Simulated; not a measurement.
# PtRh3 (Pm-3m): a series of runs

Runs on PtRh3. Level: PBEsol. Tasks: single point.

Everything below comes from runs of the program. Logs are shortened: lines on timing, memory, paths and dates and some standing lists are left out, and cuts for length are marked.

**1. The crystal as given**

The structure is cubic, space group Pm-3m (No. 221). Conventional cell: a = 3.840 Å, b = 3.840 Å, c = 3.840 Å, α = 90.00°, β = 90.00°, γ = 90.00°. Pt (site symmetry m-3m) is surrounded by 12 Rh at 2.72 Å. Rh (site symmetry 4/mmm) has 4 Pt at 2.72 Å and 8 Rh at 2.72 Å as nearest neighbours.

The cell comes from a database or a generator and needn't be the stable form of this composition.

**2. Single point, PBEsol, 13.31 Å³/atom (volume scaled by 0.94)**

Input file input.yaml:

```yaml
crystal:
  lattice:
    - [3.7620822069, 0.0, 0.0]
    - [0.0, 3.7620822069, 0.0]
    - [0.0, 0.0, 3.7620822069]
  atoms:
    - { symbol: Pt, position: [0.5, 0.5, 0.5] }
    - { symbol: Rh, position: [0.0, 0.0, 0.5] }
    - { symbol: Rh, position: [0.0, 0.5, 0.0] }
    - { symbol: Rh, position: [0.5, 0.0, 0.0] }
kpoints:
  mp_grid: { grid: [7, 7, 7] }
scf:
  occupations: { method: fermi_dirac, width: 0.05 }
hamiltonian:
  xc: pbesol
  pseudopotentials: { kind: all_electron, lapw: { basis_error: 0.001 } }
output:
  forces: true
  stress: true
  eigenvalues: true
```

Potentials or basis: all-electron LAPW, scalar-relativistic.

The run is started by

```
$ dft run input.yaml --threads 2 --pin off --max-ram 8192MiB --backend cpu --events-out ev --progress --plain --runs-dir out
```

Standard output:

```text
Warning: RAYON_NUM_THREADS=2 ignored (pool sized by the plan → 2); use --threads N
LAPW: plane waves up to 8.730 Å⁻¹, error target 1.0e-3 eV per atom; small_component_spin mean_spin; Rh in spheres of 1.315 Å, 27 of its electrons in bands, Dirac shells []; Pt in spheres of 1.345 Å, 42 of its electrons in bands, Dirac shells [] (how accurate: hamiltonian.pseudopotentials.lapw.basis_error, Limitations)
Engine: dft, x86_64-unknown-linux-gnu
Pseudopotentials: kind: all_electron
Pseudopotential: Pt, LAPW, valence charge 42, lapw/all_electron/scalar/gaussian/Pt, Koelling and Harmon's equation, gaussian nucleus
Pseudopotential: Rh, LAPW, valence charge 27, lapw/all_electron/scalar/gaussian/Rh, Koelling and Harmon's equation, gaussian nucleus
Functional definition: PBEsol
  exchange = pbesol_x
  correlation = pbesol_c
Crystal: 4 atoms, lattice volume = 53.246 Å³
Basis set: ecut = 290.37936316047717 eV, 619 PW (Γ), exchange–correlation at level 2
Bands: 74, of which v1, the nominal top of the filled ones, is band 62 counted from 1 (61 counted from 0)
Symmetry: 48 space group operations
Space group: Pm-3m (ITA 221), of the structure as read, at distance tolerance 3.8e-5 Å
k-points: 20 of 343
Non-local potential: Pt, projectors of the file, none
Non-local potential: Rh, projectors of the file, none
Initial density: superposition of atomic densities (chi_scale 0.1, normalization cell)
Initial wavefunctions: plane waves of lowest kinetic energy (no species holds an atomic orbital)
Functional: x = pbesol(κ = 0.804, μ = 0.12345679012345678), c = pbesol(β = 0.046)
iter 1 solved again at ethr=8.02e-4 eV; its pass at ethr=1.00e-1 eV (dr2=9.86e-1 eV) is discarded
SCF iter   1: F=—  HF=-891189.794803 eV  |F-HF|=—  |Δ(HF+E_count)|=         —  Δρ=4.53e-2  dr2=9.88e-1  ethr=8.02e-4  ⟨swp⟩=2.5  Hψ=9272  notcnv=0
preconditioner: auto → Resta (q_TF=auto, 3.137 Å⁻¹)  ε∞=8.0  [insulator: Δε(μ)=0.142 eV  Ē_g=11.693 eV  σ=0.050 eV  W_gap=0.60  n_scr=26 (ndim 8)  ℏωp=31.0 eV  f_vac=0.000  D(μ)=3.88/eV (n_scr^D=32)  ε∞_Penn≈8.0]
SCF iter   2: F=—  HF=-891187.916596 eV  |F-HF|=—  |Δ(HF+E_count)|=    1.88e0  Δρ=1.58e-2  dr2=2.04e-1  ethr=8.02e-4  ⟨swp⟩=3.0  Hψ=4584  notcnv=0
preconditioner: auto → Kerker (q_TF=auto, 3.137 Å⁻¹)  [metal: Δε(μ)=0.077 eV  Ē_g=11.891 eV  σ=0.050 eV  W_gap=0.36  n_scr=26 (ndim 8)  ℏωp=31.0 eV  f_vac=0.000  D(μ)=4.10/eV (n_scr^D=32)]
SCF iter   3: F=—  HF=-891187.746058 eV  |F-HF|=—  |Δ(HF+E_count)|=   1.71e-1  Δρ=1.51e-2  dr2=2.33e-1  ethr=1.66e-4  ⟨swp⟩=2.0  Hψ=4492  notcnv=0
SCF iter   4: F=—  HF=-891187.679002 eV  |F-HF|=—  |Δ(HF+E_count)|=         —  Δρ=7.70e-3  dr2=3.32e-2  ethr=1.66e-4  ⟨swp⟩=2.0  Hψ=3930  notcnv=0
the basis was enlarged: its passes take 773.9 KiB over the memory plan, 2 of 2 planned eigensolver slots
SCF iter   5: F=—  HF=-891187.670450 eV  |F-HF|=—  |Δ(HF+E_count)|=   8.55e-3  Δρ=4.02e-3  dr2=1.00e-2  ethr=2.70e-5  ⟨swp⟩=2.0  Hψ=4304  notcnv=0
SCF iter   6: F=—  HF=-891187.669691 eV  |F-HF|=—  |Δ(HF+E_count)|=   7.58e-4  Δρ=1.95e-3  dr2=3.13e-3  ethr=8.16e-6  ⟨swp⟩=2.0  Hψ=4300  notcnv=0
iter 7 solved again at ethr=6.44e-8 eV; its pass at ethr=2.54e-6 eV (dr2=7.92e-5 eV) is discarded
SCF iter   7: F=—  HF=-891187.669505 eV  |F-HF|=—  |Δ(HF+E_count)|=   1.86e-4  Δρ=3.70e-4  dr2=7.92e-5  ethr=6.44e-8  ⟨swp⟩=2.0  Hψ=7334  notcnv=0
SCF iter   8: F=—  HF=-891187.669492 eV  |F-HF|=—  |Δ(HF+E_count)|=   1.25e-5  Δρ=1.22e-4  dr2=4.72e-6  ethr=6.44e-8  ⟨swp⟩=2.0  Hψ=4304  notcnv=0
SCF iter   9: F=—  HF=-891187.669493 eV  |F-HF|=—  |Δ(HF+E_count)|=   2.87e-7  Δρ=3.02e-5  dr2=1.06e-6  ethr=3.84e-9  ⟨swp⟩=2.0  Hψ=4304  notcnv=0
SCF iter  10: F=-891187.669492 eV  HF=-891187.669493 eV  |F-HF|=1.16e-7  |Δ(HF+E_count)|=   2.11e-7  Δρ=9.80e-6  dr2=9.02e-8  ethr=8.60e-10  ⟨swp⟩=2.0  Hψ=4304  notcnv=0
SCF 1 converged in 10 iterations: F = -891187.669492 eV  dr2 = 9.02e-8
SCF converged after 10 iterations
Free energy (F): -891187.669492 eV
Harris-Foulkes:  -891187.669493 eV  (|F-HF|=1.16e-7)
Internal energy: -891187.633511 eV  (E = F + TS)
E sigma→0 (E₀):  -891187.651502 eV
Entropy (-TS):   -0.035982 eV (-8.995 meV/atom)
Fermi energy:    27.506549 eV
--- Per-component energies (eV) ---
  E_band       = -11480.530986
  E_kinetic    = 975319.363682
  E_xc         = -20703.197521
  E_electrostatic = -1845803.799671  (all electrons and nuclei)
  E_smearing   = -0.035982  (= −TS)
  E_closure    = 0.000000  (closes the sum)
  E_atoms      = -891156.265943  (free atoms, spherical and without spin; not in F)
  Σ components = -891187.669492   (vs F -891187.669492, Δ=0.00e0)
  Basis errors (estimates in eV, not in F): energy 2.3e-4 per atom: plane waves 1.9e-4 (9.7e-5 summed), levels above the bands 7.1e-115, relativity 3.5e-8, radial functions 3.7e-5, core shells 6.1e-7; eigenvalues (radial functions only) 2.0e-6; not estimated: angular momenta, meshes, grids; target (lapw.basis_error) 1.0e-3; muffin-tin radii Rh 1.315 Å, Pt 1.345 Å
--- Forces (eV/Å), atoms counted from 1 ---
  atom   1  Pt    -0.00000000     0.00000000     0.00000000
  atom   2  Rh    -0.00000000    -0.00000000     0.00000000
  atom   3  Rh    -0.00000000     0.00000000     0.00000000
  atom   4  Rh    -0.00000000    -0.00000000     0.00000000
  max |Σ_I F_I| component: 4.00e-30 eV/Å
--- Stress (GPa, compression-positive) ---
       13.283536       0.000000       0.000000
        0.000000      13.283536       0.000000
        0.000000       0.000000      13.283536
  P = ⅓ Tr σ = 13.2835 GPa (132.835 kbar)
--- Band table (eV; the first three rows and the last of 20) ---
  k-point 0: bands = ["-276.2928", "-276.2928", "-276.2928", "-276.2582", "-276.2582", "-269.4881", "-269.4881", "-269.4881", "-269.4881", "-269.4881", "-269.4881", "-269.4865", "-269.4865", "-269.4865", "-269.4649", "-269.4649", "-269.4649", "-269.4541", "-269.4541", "-269.4541", "-71.6979", "-51.3780", "-51.2470", "-51.2470", "-40.2577", "-40.2334", "-40.2334", "-40.2334", "-40.2135", "-40.2135", "-40.2135", "-25.8815", "-25.8815", "-25.8815", "-19.5041", "-19.5041", "-19.5041", "-19.1781", "-19.1781", "-19.1781", "-18.9520", "-18.9520", "-18.9520", "18.1414", "20.1408", "20.1408", "20.6570", "20.6709", "20.6709", "20.6709", "23.8963", "23.8963", "23.8963", "26.1958", "26.1958", "27.9045", "27.9045", "28.0466", "28.3335", "28.3335", "28.3335", "28.5308", "28.5308", "28.5308", "30.2502", "30.2502", "30.2502", "38.2357", "40.3538", "40.3538", "40.3600", "40.3600", "40.3600", "40.4848"]
  k-point 1: bands = ["-276.2928", "-276.2928", "-276.2928", "-276.2582", "-276.2582", "-269.4881", "-269.4881", "-269.4881", "-269.4881", "-269.4881", "-269.4881", "-269.4865", "-269.4865", "-269.4865", "-269.4649", "-269.4649", "-269.4649", "-269.4541", "-269.4541", "-269.4541", "-71.6979", "-51.3723", "-51.2528", "-51.2470", "-40.2577", "-40.2334", "-40.2334", "-40.2334", "-40.2135", "-40.2135", "-40.2135", "-25.8809", "-25.8808", "-25.8808", "-19.4898", "-19.4898", "-19.4807", "-19.1830", "-19.1830", "-19.1799", "-18.9825", "-18.9637", "-18.9637", "18.4264", "20.3272", "20.3312", "20.7890", "20.8486", "20.8659", "20.8659", "23.7004", "24.0451", "24.0451", "25.9705", "26.2694", "27.0777", "27.0777", "27.5759", "27.6734", "27.8836", "28.0876", "28.0876", "28.3341", "28.5315", "29.1572", "31.7312", "31.7312", "38.2656", "39.7211", "40.1726", "40.1726", "40.3072", "40.8020", "41.0912"]
  k-point 2: bands = ["-276.2928", "-276.2928", "-276.2928", "-276.2582", "-276.2582", "-269.4881", "-269.4881", "-269.4881", "-269.4881", "-269.4881", "-269.4881", "-269.4865", "-269.4865", "-269.4865", "-269.4649", "-269.4649", "-269.4649", "-269.4541", "-269.4541", "-269.4541", "-71.6979", "-51.3569", "-51.2683", "-51.2468", "-40.2577", "-40.2334", "-40.2334", "-40.2334", "-40.2135", "-40.2135", "-40.2135", "-25.8797", "-25.8791", "-25.8791", "-19.4533", "-19.4533", "-19.4136", "-19.1975", "-19.1975", "-19.1841", "-19.0654", "-18.9910", "-18.9910", "19.2069", "20.7997", "20.8224", "21.1246", "21.3705", "21.4413", "21.4413", "23.1958", "24.4586", "24.4586", "25.3490", "25.3490", "25.3751", "26.4702", "26.6520", "26.9577", "27.1837", "27.2137", "27.2137", "27.6103", "28.3356", "28.5332", "33.8958", "33.8958", "37.8033", "39.0841", "39.3839", "39.3839", "40.2518", "40.8443", "42.8194"]
  k-point 19: bands = ["-276.2928", "-276.2928", "-276.2928", "-276.2582", "-276.2582", "-269.4881", "-269.4881", "-269.4881", "-269.4881", "-269.4881", "-269.4881", "-269.4865", "-269.4865", "-269.4865", "-269.4649", "-269.4649", "-269.4649", "-269.4541", "-269.4541", "-269.4541", "-71.6977", "-51.2945", "-51.2880", "-51.2880", "-40.2577", "-40.2334", "-40.2334", "-40.2334", "-40.2135", "-40.2135", "-40.2135", "-25.8894", "-25.8894", "-25.8881", "-19.6615", "-19.4454", "-19.4405", "-19.4405", "-19.0068", "-19.0068", "-18.9976", "-18.9743", "-18.9743", "20.1562", "20.6020", "20.6383", "20.6383", "23.2708", "23.2708", "23.6633", "23.9219", "23.9219", "24.0521", "24.0521", "24.2412", "26.3061", "26.3339", "26.3339", "26.9573", "27.7765", "27.7765", "27.9274", "27.9274", "28.0931", "29.2023", "29.2023", "29.3781", "34.3716", "36.6032", "36.6032", "37.2988", "42.5923", "42.6294", "42.6294"]
```

Run time: 14 s. Hardware: 2 threads of AMD EPYC 7R43 (Zen 3), shared host; peak memory 0.55 GiB.

Results:

| Property | Result |
| --- | --- |
| Free energy | -891187.6695 eV |
| Pressure | 13.3 GPa |
| Band gap on the k mesh | none (metal or under the smearing width) |

**3. Single point, PBEsol, 13.59 Å³/atom (volume scaled by 0.96)**

input.yaml, as its differences from that of step 2:

```diff
@@ -2,5 +2,5 @@
   lattice:
-    - [3.7620822069, 0.0, 0.0]
-    - [0.0, 3.7620822069, 0.0]
-    - [0.0, 0.0, 3.7620822069]
+    - [3.7885766165, 0.0, 0.0]
+    - [0.0, 3.7885766165, 0.0]
+    - [0.0, 0.0, 3.7885766165]
   atoms:
```

Potentials or basis: all-electron LAPW, scalar-relativistic.

The run is started by

```
$ dft run input.yaml --threads 2 --pin off --max-ram 8192MiB --backend cpu --events-out ev --progress --plain --runs-dir out
```

It took 14 s on 2 threads of AMD EPYC 7R43 (Zen 3), shared host; peak memory 0.56 GiB.

It converged, with:

```yaml
Free_energy: -891187.7373 eV
Pressure: 6.1 GPa
Band_gap_on_the_k_mesh: none (metal or under the smearing width)
```

**4. Single point, PBEsol, 13.88 Å³/atom (volume scaled by 0.98)**

input.yaml, as its differences from that of step 3:

```diff
@@ -2,5 +2,5 @@
   lattice:
-    - [3.7885766165, 0.0, 0.0]
-    - [0.0, 3.7885766165, 0.0]
-    - [0.0, 0.0, 3.7885766165]
+    - [3.8147055568, 0.0, 0.0]
+    - [0.0, 3.8147055568, 0.0]
+    - [0.0, 0.0, 3.8147055568]
   atoms:
```

The run is started by

```
$ dft run input.yaml --threads 2 --pin off --max-ram 8192MiB --backend cpu --events-out ev --progress --plain --runs-dir out
```

Run time: 14 s. Hardware: 2 threads of AMD EPYC 7R43 (Zen 3), shared host; peak memory 0.56 GiB.

The run converged. Its results:

- Free energy: -891187.7571 eV
- Pressure: -0.3 GPa
- Band gap on the k mesh: none (metal or under the smearing width)

**5. Single point, PBEsol, 14.16 Å³/atom**

input.yaml, as its differences from that of step 4:

```diff
@@ -2,5 +2,5 @@
   lattice:
-    - [3.8147055568, 0.0, 0.0]
-    - [0.0, 3.8147055568, 0.0]
-    - [0.0, 0.0, 3.8147055568]
+    - [3.8404813762, 0.0, 0.0]
+    - [0.0, 3.8404813762, 0.0]
+    - [0.0, 0.0, 3.8404813762]
   atoms:
```

The run is started by

```
$ dft run input.yaml --threads 2 --pin off --max-ram 8192MiB --backend cpu --events-out ev --progress --plain --runs-dir out
```

It took 16 s on 2 threads of AMD EPYC 7R43 (Zen 3), shared host; peak memory 0.54 GiB.

Results (log left out):

```yaml
Free_energy: -891187.7345 eV
Pressure: -5.9 GPa
Band_gap_on_the_k_mesh: none (metal or under the smearing width)
```

**6. Single point, PBEsol, 14.44 Å³/atom (volume scaled by 1.02)**

input.yaml, as its differences from that of step 5:

```diff
@@ -2,5 +2,5 @@
   lattice:
-    - [3.8404813762, 0.0, 0.0]
-    - [0.0, 3.8404813762, 0.0]
-    - [0.0, 0.0, 3.8404813762]
+    - [3.8659157689, 0.0, 0.0]
+    - [0.0, 3.8659157689, 0.0]
+    - [0.0, 0.0, 3.8659157689]
   atoms:
```

Potentials or basis: all-electron LAPW, scalar-relativistic.

The run is started by

```
$ dft run input.yaml --threads 2 --pin off --max-ram 8192MiB --backend cpu --events-out ev --progress --plain --runs-dir out
```

Wall time 15 s (2 threads of AMD EPYC 7R43 (Zen 3), shared host); peak memory 0.54 GiB.

The run converged. Its results:

- Free energy: -891187.6746 eV
- Pressure: -10.9 GPa
- Band gap on the k mesh: none (metal or under the smearing width)

**7. Single point, PBEsol, 14.73 Å³/atom (volume scaled by 1.04)**

input.yaml, as its differences from that of step 6:

```diff
@@ -2,5 +2,5 @@
   lattice:
-    - [3.8659157689, 0.0, 0.0]
-    - [0.0, 3.8659157689, 0.0]
-    - [0.0, 0.0, 3.8659157689]
+    - [3.8910198215, 0.0, 0.0]
+    - [0.0, 3.8910198215, 0.0]
+    - [0.0, 0.0, 3.8910198215]
   atoms:
```

The run is started by

```
$ dft run input.yaml --threads 2 --pin off --max-ram 8192MiB --backend cpu --events-out ev --progress --plain --runs-dir out
```

It took 14 s on 2 threads of AMD EPYC 7R43 (Zen 3), shared host; peak memory 0.56 GiB.

The run converged. Its results:

| Quantity | Value |
| --- | --- |
| Free energy | -891187.5820 eV |
| Pressure | -15.2 GPa |
| Band gap on the k mesh | none (metal or under the smearing width) |

**8. Single point, PBEsol, 15.01 Å³/atom (volume scaled by 1.06)**

input.yaml, as its differences from that of step 7:

```diff
@@ -2,5 +2,5 @@
   lattice:
-    - [3.8910198215, 0.0, 0.0]
-    - [0.0, 3.8910198215, 0.0]
-    - [0.0, 0.0, 3.8910198215]
+    - [3.9158040554, 0.0, 0.0]
+    - [0.0, 3.9158040554, 0.0]
+    - [0.0, 0.0, 3.9158040554]
   atoms:
```

The run is started by

```
$ dft run input.yaml --threads 2 --pin off --max-ram 8192MiB --backend cpu --events-out ev --progress --plain --runs-dir out
```

It took 15 s on 2 threads of AMD EPYC 7R43 (Zen 3), shared host; peak memory 0.55 GiB.

Results (log left out):

| Quantity | Value |
| --- | --- |
| Free energy | -891187.4604 eV |
| Pressure | -19.1 GPa |
| Band gap on the k mesh | none (metal or under the smearing width) |

**9. The reference run**

An earlier run on the cell as given: functional PBEsol; potentials or basis all-electron LAPW, scalar-relativistic; cutoff 277 eV (chosen from the basis error); basis error allowed 0.001 eV/atom; k mesh 7 × 7 × 7; occupations fermi-dirac, width 0.05 eV; no spin polarisation.

- Pressure: -5.9 GPa
- Band gap on the k mesh: none (metal or under the smearing width)
